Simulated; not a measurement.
EuCuAs:

```
Eu As Cu
1.0
     4.19879    0.00000    0.00000
    -2.09940    3.63626    0.00000
     0.00000    0.00000    8.33400
Eu As Cu
2 2 2
Cartesian
  0.0000 0.0000 0.0000
  0.0000 0.0000 4.1670
  2.0994 1.2121 6.2505
  0.0000 2.4242 2.0835
  0.0000 2.4242 6.2505
  2.0994 1.2121 2.0835
```

The cell is a database's computed one.

```yaml
Program: an electronic-structure code
Task: single point
Functional: PBEsol
Potentials_or_basis: built-in PAW
Cutoff: "420 eV (not typed: the program's choice for these potentials)"
k_mesh: 7 × 7 × 4
Occupations: fermi-dirac, width 0.05 eV
Spin: collinear spin, ferromagnetic start
Starting_moments: "[7.0, 7.0, 0.0, 0.0, 0.6, 0.6] μB"
```

On this cell: pressure -3.8 GPa; largest force under 0.003 eV/Å; net moment 14.04 μB per cell; site moments Eu +6.76; As -0.04; Cu -0.00 μB; band gap on the k mesh none (metal or under the smearing width).

The same run follows on a disturbed copy (atoms moved at random, drawn with an rms of 0.05 Å):

```
Eu As Cu
1.0
     4.19879    0.00000    0.00000
    -2.09940    3.63626    0.00000
     0.00000    0.00000    8.33400
Eu As Cu
2 2 2
Direct
  0.98872 0.99171 0.99574
  0.99702 0.00723 0.50516
  0.66599 0.32949 0.74818
  0.34348 0.66239 0.25387
  0.33472 0.65860 0.74795
  0.64718 0.32377 0.24561
```

Problem. What does the disturbed cell give?

Solution. The energy (extrapolated to zero smearing) moves by +9.6 meV/atom; pressure -3.5 GPa; largest force 0.657 eV/Å; net moment 14.04 μB per cell; site moments Eu +6.76, +6.74; As -0.04; Cu -0.00, -0.01 μB; band gap on the k mesh none (metal or under the smearing width).

Forces in eV/Å, atoms in the order of the input:
```
Eu   0.107  0.035  0.229
Eu   0.112 -0.141 -0.308
As   0.028 -0.048  0.062
As  -0.649  0.030 -0.096
Cu  -0.148  0.110  0.038
Cu   0.551  0.015  0.076
```

Stress tensor (GPa, compression positive):
```
-3.58 -0.55 -0.06
-0.55 -3.74  0.06
-0.06  0.06 -3.32
```

Caveats: spin-orbit coupling is left out, which moves the levels of the heavy elements; without U or exact exchange the f levels are misplaced, which can close gaps and shift moments and volumes; the PAW data sets come from PBE, with cores solved anew for the run's functional, which leaves a small shift of forces and pressure.

Timing: of two timed runs behind this (PBEsol single point; inputs of 6 atoms), the shorter took 34 s of wall time and the longer 5.6 min, on one thread of Intel Xeon at 2.3 GHz. Launch command: `dft run input.yaml --threads 1 --pin off --max-ram 3584MiB --backend cpu --events-out ev --progress --plain --runs-dir out`. The hosts were shared with other jobs. The program was a development build.
